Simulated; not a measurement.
**CH₄N₂Te: single points with varied inputs**

Aim: run CH₄N₂Te under a spread of inputs, and see what each costs and gives.

Program: an electronic-structure code, Gaussian basis. Level of theory: the settings change from run to run. These are calculated values, not measurements.

### Step 1. The molecule

An earlier PBE0-D4 in a triple-zeta def2 set relaxation fixed the geometry. Te takes a core potential in def2 sets; no spin-orbit term is included.

SMILES `N=C(N)[TeH]`, 8 atoms, charge 0, spin multiplicity 1.

Atoms are counted from 1 here; the program's logs count them from 0.

Bond lengths: N1–C2 1.259 Å, N1–H5 1.012 Å, C2–N3 1.365 Å, C2–Te4 2.164 Å, N3–H6 1.010 Å, N3–H7 1.005 Å, Te4–H8 1.656 Å. Angles: C2–N1–H5 113.8°, N1–C2–N3 122.3°, N1–C2–Te4 126.8°, N3–C2–Te4 110.7°, C2–N3–H6 114.5°, C2–N3–H7 117.8°, H6–N3–H7 115.9°, C2–Te4–H8 91.2°.

Coordinates:

```xyz
8
CH4N2Te
N    -0.8470    1.1162    0.0930
C    -0.0070    0.2007   -0.1125
N     1.3343    0.4441   -0.1866
Te   -0.4317   -1.8788   -0.5351
H    -1.8087    0.8183   -0.0055
H     1.6021    1.3893    0.0498
H     1.9596   -0.2796    0.1232
H    -1.7094   -1.8674    0.5180
```

### Step 2. PBEsol/STO-3G

This run has a point charge of 1.00 e beside it, D3(BJ) with three-body dispersion, high accuracy, the search for lower states set to light.

in.yaml

```yaml
crystal:
  periodic: [false, false, false]
  atoms:
    - {symbol: N, position_ang: [-0.847006, 1.116215, 0.092999]}
    - {symbol: C, position_ang: [-0.007031, 0.200719, -0.112460]}
    - {symbol: N, position_ang: [1.334350, 0.444109, -0.186581]}
    - {symbol: Te, position_ang: [-0.431725, -1.878801, -0.535133]}
    - {symbol: H, position_ang: [-1.808725, 0.818295, -0.005535]}
    - {symbol: H, position_ang: [1.602117, 1.389267, 0.049808]}
    - {symbol: H, position_ang: [1.959569, -0.279554, 0.123196]}
    - {symbol: H, position_ang: [-1.709449, -1.867350, 0.518005]}
basis:
  gaussian: {orbitals: STO-3G, point_charges: [{charge: 1.00, position_ang: [6.136, 0.821, 0.298]}]}
hamiltonian: {xc: {name: PBEsol}, dispersion: d3bjatm}
accuracy: high
scf: {lower_state_search: light}
```

Started as:

```sh
> dft run in.yaml --threads 2 --pin off --events-out ev --progress --plain --max-ram 4352MiB
```

Output:

```text
Functional definition: PBEsol
  name "PBEsol"
  cite "Perdew et al., Phys. Rev. Lett. 100, 136406 (2008) doi:10.1103/PhysRevLett.100.136406"
  cite "Perdew, Burke & Ernzerhof, Phys. Rev. Lett. 77, 3865 (1996) doi:10.1103/PhysRevLett.77.3865"
  parent pbesol
  exchange = pbesol_x
  correlation = pbesol_c
764 factors; integrals over basis functions are off by at most 4.8e-9 eV
mean field evaluation 1: about -182127.1417 eV, gradient 2.8e1 eV
mean field evaluation 2: about -182101.6961 eV, gradient 1.0e2 eV
mean field evaluation 4: about -182129.3563 eV, gradient 6.2e0 eV
mean field evaluation 8: about -182129.3943 eV, gradient 8.0e-2 eV
mean field evaluation 16: about -182129.3944 eV, gradient 2.2e-6 eV
mean field -182129.39436057 eV, -6693.1317910134 hartree, gradient 1.4e-8 eV, S^2 0.000000; 0 other end points of the search recorded, 0 dependent functions left out
reference -182129.39436288 eV, -6693.1317910984 hartree; 38, 38 occupied and 8, 8 virtual orbitals, 764 factors
Total energy: -182129.46919597 eV, -6693.1345411639 hartree
```

It took 1.5 s on 2 threads of Arm Neoverse V2, shared host.

### Step 3. B97M-V/def2-mTZVP

Options: unrestricted orbitals.

in.yaml, as its differences from that of step 2:

```diff
@@ -12,5 +12,4 @@
 basis:
-  gaussian: {orbitals: STO-3G, point_charges: [{charge: 1.00, position_ang: [6.136, 0.821, 0.298]}]}
-hamiltonian: {xc: {name: PBEsol}, dispersion: d3bjatm}
-accuracy: high
-scf: {lower_state_search: light}
+  gaussian: {orbitals: def2-mTZVP}
+magnetization: {spin_polarized: true, initial_magnetization: 0}
+hamiltonian: {xc: {name: B97M-V}}
```

The command is unchanged.

Output, shortened:

```text
Functional definition: B97M-V
  name "B97M-V"
  cite "Mardirossian & Head-Gordon, J. Chem. Phys. 142, 074111 (2015) doi:10.1063/1.4907719"
  cite "Becke, J. Chem. Phys. 107, 8554 (1997) doi:10.1063/1.475007"
  cite "Vydrov & Van Voorhis, J. Chem. Phys. 133, 244103 (2010) doi:10.1063/1.3521275"
  # Of w^i u^j: cxij and so on, Table III.
[...]
  gx(w, u) = cx00 + cx01*u + cx02*u^2 + (cx10 + cx11*u)*w
  gss(w, u) = css00 + css02*u^2 + css10*w + (css32*w^3 + css42*w^4)*u^2
  gos(w, u) = cos00 + cos01*u + cos03*u^3 + cos10*w + cos32*w^3*u^2
[...]
      + integral(e_c_pw_mod_opposite_spin*gos(b97_w_opposite, b97_u_opposite)) + vv10(b, c)
996 factors; their error is unknown
[...]
mean field -11375.19606021 eV, -418.0307448280 hartree, gradient 2.6e-5 eV, S^2 0.000000; 0 other end points of the search recorded, 0 dependent functions left out
reference -11375.19611447 eV, -418.0307468219 hartree; 24, 24 occupied and 81, 81 virtual orbitals, 996 factors
Total energy: -11375.19611447 eV, -418.0307468219 hartree
```

Run time: 8 s. Hardware: 2 threads of Arm Neoverse V2, shared host.

⟨S²⟩ 0.000.

### Step 4. B2GP-PLYP/ANO-RCC-VTZP

in.yaml, as its differences from that of step 3:

```diff
@@ -12,4 +12,4 @@
 basis:
-  gaussian: {orbitals: def2-mTZVP}
-magnetization: {spin_polarized: true, initial_magnetization: 0}
-hamiltonian: {xc: {name: B97M-V}}
+  gaussian: {orbitals: ANO-RCC-VTZP}
+hamiltonian: {xc: {name: B2GP-PLYP}}
+output: {forces: true}
```

Same command.

Output, shortened:

```text
Functional definition: B2GP-PLYP
  name "B2GP-PLYP"
  cite "Karton, Tarnopolsky, Lamère, Schatz & Martin, J. Phys. Chem. A 112, 12868 (2008) doi:10.1021/jp801805p"
  cite "Becke, Phys. Rev. A 38, 3098 (1988) doi:10.1103/PhysRevA.38.3098"
  cite "Lee, Yang & Parr, Phys. Rev. B 37, 785 (1988) doi:10.1103/PhysRevB.37.785"
[...]
1418 factors; integrals over basis functions are off by at most 8.8e-4 eV
[...]
mean field -188913.83849223 eV, -6942.4555141907 hartree, gradient 6.2e-6 eV, S^2 0.000000; 0 other end points of the search recorded, 0 dependent functions left out
21 core orbitals not correlated: weight in the atoms' cores, before any rotation towards them, 1.000 or more for the frozen orbitals, at most 0.000 for the correlated occupied ones
reference -188913.83863055 eV, -6942.4555192737 hartree; 17, 17 occupied and 176, 176 virtual orbitals, 1418 factors
second order -36.39568062 eV of doubles, -0.00000000 eV of singles
[...]
Total energy: -188926.94107557 eV, -6942.9370252472 hartree
Relativity: scalar
Atom 0 at    -0.847006     1.116215     0.092999 Å, force    -0.280800     0.211028     0.027683 eV/Å
Atom 1 at    -0.007031     0.200719    -0.112460 Å, force    -0.040231    -0.308932    -0.029307 eV/Å
Atom 2 at     1.334350     0.444109    -0.186581 Å, force     0.313790     0.091102     0.024370 eV/Å
Atom 3 at    -0.431725    -1.878801    -0.535133 Å, force    -0.129953     0.006368     0.114786 eV/Å
Atom 4 at    -1.808725     0.818295    -0.005535 Å, force     0.115643     0.018779     0.016184 eV/Å
Atom 5 at     1.602117     1.389267     0.049808 Å, force    -0.022400    -0.119702    -0.008107 eV/Å
Atom 6 at     1.959569    -0.279554     0.123196 Å, force    -0.083318     0.100275    -0.033541 eV/Å
Atom 7 at    -1.709449    -1.867350     0.518005 Å, force     0.127268     0.001080    -0.112068 eV/Å
Dipole moment:     0.239945    -0.214156     0.092016 e Å
```

It took 45 s on 2 threads of Arm Neoverse V2, shared host; peak memory 0.88 GiB.

Largest force 0.352 eV/Å, dipole 1.61 D.

### Step 5. B3LYP5/def2-SVPD

This run has high accuracy.

in.yaml, as its differences from that of step 4:

```diff
@@ -12,4 +12,4 @@
 basis:
-  gaussian: {orbitals: ANO-RCC-VTZP}
-hamiltonian: {xc: {name: B2GP-PLYP}}
-output: {forces: true}
+  gaussian: {orbitals: def2-SVPD}
+hamiltonian: {xc: {name: B3LYP5}}
+accuracy: high
```

Same command.

Output, shortened:

```text
Functional definition: B3LYP5
  name "B3LYP5"
  cite "Stephens, Devlin, Chabalowski & Frisch, J. Phys. Chem. 98, 11623 (1994) doi:10.1021/j100096a001"
  cite "Becke, Phys. Rev. A 38, 3098 (1988) doi:10.1103/PhysRevA.38.3098"
  cite "Lee, Yang & Parr, Phys. Rev. B 37, 785 (1988) doi:10.1103/PhysRevB.37.785"
  cite "Vosko, Wilk & Nusair, Can. J. Phys. 58, 1200 (1980) doi:10.1139/p80-159"
[...]
2825 factors; integrals over basis functions are off by at most 3.2e-9 eV
[...]
mean field -11369.69957726 eV, -417.8287528050 hartree, gradient 4.2e-8 eV, S^2 0.000000; 0 other end points of the search recorded, 0 dependent functions left out
reference -11369.69961955 eV, -417.8287543592 hartree; 24, 24 occupied and 103, 103 virtual orbitals, 2825 factors
Total energy: -11369.69961955 eV, -417.8287543592 hartree
```

It took 7.5 s on 2 threads of Arm Neoverse V2, shared host; peak memory 0.6 GiB.

### Step 6. wB97M-V/ANO-RCC-VTZP

in.yaml, as its differences from that of step 5:

```diff
@@ -12,4 +12,3 @@
 basis:
-  gaussian: {orbitals: def2-SVPD}
-hamiltonian: {xc: {name: B3LYP5}}
-accuracy: high
+  gaussian: {orbitals: ANO-RCC-VTZP}
+hamiltonian: {xc: {name: wB97M-V}}
```

Same command.

Output, shortened:

```text
Functional definition: wB97M-V
  name "wB97M-V"
  cite "Mardirossian & Head-Gordon, J. Chem. Phys. 144, 214110 (2016) doi:10.1063/1.4952647"
  cite "Becke, J. Chem. Phys. 107, 8554 (1997) doi:10.1063/1.475007"
  cite "Vydrov & Van Voorhis, J. Chem. Phys. 133, 244103 (2010) doi:10.1063/1.3521275"
  # Of w^i u^j: cxij and so on, Table III.
[...]
  gx(w, u) = 1 - cx + cx01*u + cx10*w
  gss(w, u) = css00 + css04*u^4 + css10*w + css20*w^2 + css43*w^4*u^3
  gos(w, u) = cos00 + cos10*w + (cos20 + cos21*u)*w^2 + (cos60 + cos61*u)*w^6
[...]
      + integral(e_c_pw_mod_opposite_spin*gos(b97_w_opposite, b97_u_opposite)) + vv10(b, c)
1635 factors; their error is unknown
334 factors; integrals over basis functions are off by at most 1.7e-5 eV
[...]
mean field -188938.34413839 eV, -6943.3560800763 hartree, gradient 8.1e-5 eV, S^2 0.000000; 0 other end points of the search recorded, 0 dependent functions left out
reference -188938.34422609 eV, -6943.3560832992 hartree; 38, 38 occupied and 176, 176 virtual orbitals, 1635 factors
Total energy: -188938.34422609 eV, -6943.3560832992 hartree
Relativity: scalar
```

Run time: 23 s. Hardware: 2 threads of Arm Neoverse V2, shared host; peak memory 0.81 GiB.

### Step 7. HSE06/ANO-RCC-VTZP

This run has high accuracy.

in.yaml, as its differences from that of step 6:

```diff
@@ -13,2 +13,3 @@
   gaussian: {orbitals: ANO-RCC-VTZP}
-hamiltonian: {xc: {name: wB97M-V}}
+hamiltonian: {xc: {name: HSE06}}
+accuracy: high
```

Same command.

Output, shortened:

```text
Functional definition: HSE06
  name "HSE06"
  cite "Heyd, Scuseria & Ernzerhof, J. Chem. Phys. 118, 8207 (2003) doi:10.1063/1.1564060"
  cite "Krukau, Vydrov, Izmaylov & Scuseria, J. Chem. Phys. 125, 224106 (2006) doi:10.1063/1.2404663"
  cite "Heyd & Scuseria, J. Chem. Phys. 120, 7274 (2004) doi:10.1063/1.1668634"
  cite "Ernzerhof & Perdew, J. Chem. Phys. 109, 3313 (1998) doi:10.1063/1.476928"
  cite "Perdew, Burke & Ernzerhof, Phys. Rev. Lett. 77, 3865 (1996) doi:10.1103/PhysRevLett.77.3865"
  parent pbe
[...]
  # The whole range is PBE's own exchange, as in plane waves. The composition of these papers is wPBEh.
[...]
4060 factors; integrals over basis functions are off by at most 4.9e-9 eV
137 factors; integrals over basis functions are off by at most 1.1e-9 eV
[...]
mean field -188939.37635634 eV, -6943.3940133864 hartree, gradient 4.3e-8 eV, S^2 0.000000; 0 other end points of the search recorded, 0 dependent functions left out
reference -188939.37636357 eV, -6943.3940136523 hartree; 38, 38 occupied and 176, 176 virtual orbitals, 4060 factors
Total energy: -188939.37636357 eV, -6943.3940136523 hartree
Relativity: scalar
```

It took 1.8 min on 2 threads of Arm Neoverse V2, shared host; peak memory 1.7 GiB.

### Step 8. RPA/def2-TZVPP

Set apart from the defaults: atoms shaken by 0.03 Å, the search for lower states set to light.

in.yaml

```yaml
crystal:
  periodic: [false, false, false]
  atoms:
    - {symbol: N, position_ang: [-0.877494, 1.085400, 0.058118]}
    - {symbol: C, position_ang: [-0.003046, 0.214286, -0.093601]}
    - {symbol: N, position_ang: [1.327897, 0.386132, -0.121758]}
    - {symbol: Te, position_ang: [-0.462235, -1.899932, -0.575996]}
    - {symbol: H, position_ang: [-1.771343, 0.784519, -0.007593]}
    - {symbol: H, position_ang: [1.635877, 1.477224, 0.060686]}
    - {symbol: H, position_ang: [1.976067, -0.271904, 0.126407]}
    - {symbol: H, position_ang: [-1.661628, -1.889985, 0.539674]}
basis:
  gaussian: {orbitals: def2-TZVPP}
hamiltonian: {xc: {name: HF}}
correlation: {method: rpa}
scf: {lower_state_search: light}
```

The command is unchanged.

Output:

```text
Functional definition: HF
  name "HF"
  cite "Fock, Z. Phys. 61, 126 (1930) doi:10.1007/BF01340294"
  parent pbe
  exchange = exact_x
  correlation = 0
1365 factors; integrals over basis functions are off by at most 9.5e-4 eV
mean field evaluation 1: about -11318.9402 eV, gradient 4.0e1 eV
mean field evaluation 2: about -11319.1841 eV, gradient 4.1e1 eV
mean field evaluation 4: about -11322.8983 eV, gradient 4.3e0 eV
mean field evaluation 8: about -11322.9869 eV, gradient 5.8e-1 eV
mean field evaluation 16: about -11322.9906 eV, gradient 3.0e-6 eV
mean field -11322.99055327 eV, -416.1122278340 hartree, gradient 2.9e-6 eV, S^2 0.000000; 1 other end points of the search recorded, 0 dependent functions left out
7 core orbitals not correlated: weight in the atoms' cores, before any rotation towards them, 1.000 or more for the frozen orbitals, at most 0.000 for the correlated occupied ones
reference -11322.99055327 eV, -416.1122278340 hartree; 17, 17 occupied and 175, 175 virtual orbitals, 1365 factors
Total energy: -11353.56280199 eV, -417.2357372519 hartree
```

It took 4.5 s on 2 threads of Arm Neoverse V2, shared host; peak memory 0.44 GiB.

### Step 9. B97M-V/def2-mTZVP

Options: coordinates scaled by 0.92, density fitting with def2-universal-jkfit, high accuracy.

in.yaml

```yaml
crystal:
  periodic: [false, false, false]
  atoms:
    - {symbol: N, position_ang: [-0.779245, 1.026918, 0.085559]}
    - {symbol: C, position_ang: [-0.006469, 0.184662, -0.103463]}
    - {symbol: N, position_ang: [1.227602, 0.408581, -0.171654]}
    - {symbol: Te, position_ang: [-0.397187, -1.728497, -0.492322]}
    - {symbol: H, position_ang: [-1.664027, 0.752832, -0.005093]}
    - {symbol: H, position_ang: [1.473948, 1.278125, 0.045824]}
    - {symbol: H, position_ang: [1.802804, -0.257190, 0.113340]}
    - {symbol: H, position_ang: [-1.572693, -1.717962, 0.476564]}
basis:
  gaussian: {orbitals: def2-mTZVP, fitting: {mean_field: def2-universal-jkfit}}
hamiltonian: {xc: {name: B97M-V}}
accuracy: high
output: {forces: true}
```

Same command.

Output, shortened:

```text
Functional definition: B97M-V
  name "B97M-V"
  cite "Mardirossian & Head-Gordon, J. Chem. Phys. 142, 074111 (2015) doi:10.1063/1.4907719"
  cite "Becke, J. Chem. Phys. 107, 8554 (1997) doi:10.1063/1.475007"
  cite "Vydrov & Van Voorhis, J. Chem. Phys. 133, 244103 (2010) doi:10.1063/1.3521275"
  # Of w^i u^j: cxij and so on, Table III.
[...]
  gx(w, u) = cx00 + cx01*u + cx02*u^2 + (cx10 + cx11*u)*w
  gss(w, u) = css00 + css02*u^2 + css10*w + (css32*w^3 + css42*w^4)*u^2
  gos(w, u) = cos00 + cos01*u + cos03*u^3 + cos10*w + cos32*w^3*u^2
[...]
      + integral(e_c_pw_mod_opposite_spin*gos(b97_w_opposite, b97_u_opposite)) + vv10(b, c)
519 factors; integrals over basis functions are off by at most 5.0e-1 eV
[...]
mean field -11373.15897544 eV, -417.9558833435 hartree, gradient 2.2e-8 eV, S^2 0.000000; 0 other end points of the search recorded, 0 dependent functions left out
[...]
reference -11373.15898067 eV, -417.9558835357 hartree; 24, 24 occupied and 81, 81 virtual orbitals, 519 factors
Total energy: -11373.15898067 eV, -417.9558835357 hartree
Atom 0 at    -0.779245     1.026918     0.085559 Å, force    -3.850096     8.879058     2.180651 eV/Å
Atom 1 at    -0.006469     0.184662    -0.103463 Å, force     1.321677    -5.347702    -0.807441 eV/Å
Atom 2 at     1.227602     0.408581    -0.171654 Å, force     3.349010     0.222692    -2.632584 eV/Å
Atom 3 at    -0.397187    -1.728497    -0.492322 Å, force     1.592292    -4.003939    -2.861842 eV/Å
Atom 4 at    -1.664027     0.752832    -0.005093 Å, force    -4.502588    -0.814657    -0.322133 eV/Å
Atom 5 at     1.473948     1.278125     0.045824 Å, force     1.451174     4.364073     0.993847 eV/Å
Atom 6 at     1.802804    -0.257190     0.113340 Å, force     3.260409    -3.234860     1.362092 eV/Å
Atom 7 at    -1.572693    -1.717962     0.476564 Å, force    -2.621878    -0.064666     2.087411 eV/Å
Dipole moment:     0.231516    -0.157145     0.107285 e Å
```

It took 29 s on 2 threads of Arm Neoverse V2, shared host; peak memory 0.43 GiB.

Largest force 9.920 eV/Å, dipole 1.44 D.

### Step 10. All runs side by side

```tsv
level	charge	multiplicity	geometry	functions	energy (eV)	time
PBEsol/STO-3G	0	1	relaxed, point charge	46	-182129.469	1.5 s
B97M-V/def2-mTZVP	0	1	relaxed	105	-11375.196	8 s
B2GP-PLYP/ANO-RCC-VTZP	0	1	relaxed	214	-188926.941	45 s
B3LYP5/def2-SVPD	0	1	relaxed	127	-11369.700	7.5 s
wB97M-V/ANO-RCC-VTZP	0	1	relaxed	214	-188938.344	23 s
HSE06/ANO-RCC-VTZP	0	1	relaxed	214	-188939.376	1.8 min
RPA/def2-TZVPP	0	1	shaken	199	-11353.563	4.5 s
B97M-V/def2-mTZVP	0	1	scaled	105	-11373.159	29 s
```

### Step 11. Results

| quantity | value |
| --- | --- |
| runs | 8 |
| quickest | PBEsol/STO-3G, 1.5 s |
| slowest | HSE06/ANO-RCC-VTZP, 1.8 min |
| spread of total energies, same state and geometry | 177569.7 eV |

**Reading.** HSE06/ANO-RCC-VTZP took 72 times as long as PBEsol/STO-3G. The jobs differ in tasks and options as well as level. The totals spread over 177570 eV; they can't be compared across methods or bases. Some of these runs are scalar-relativistic and others not, which shifts the totals of all-electron atoms past neon by eV; core potentials, where a basis has them, take the core out of the total altogether. At the PBE0-D4/def2-TZVP geometry and in the same state, runs without warnings or point charges leave forces up to 0.35 eV/Å (B2GP-PLYP/ANO-RCC-VTZP), against 9.9 eV/Å where the atoms were moved.
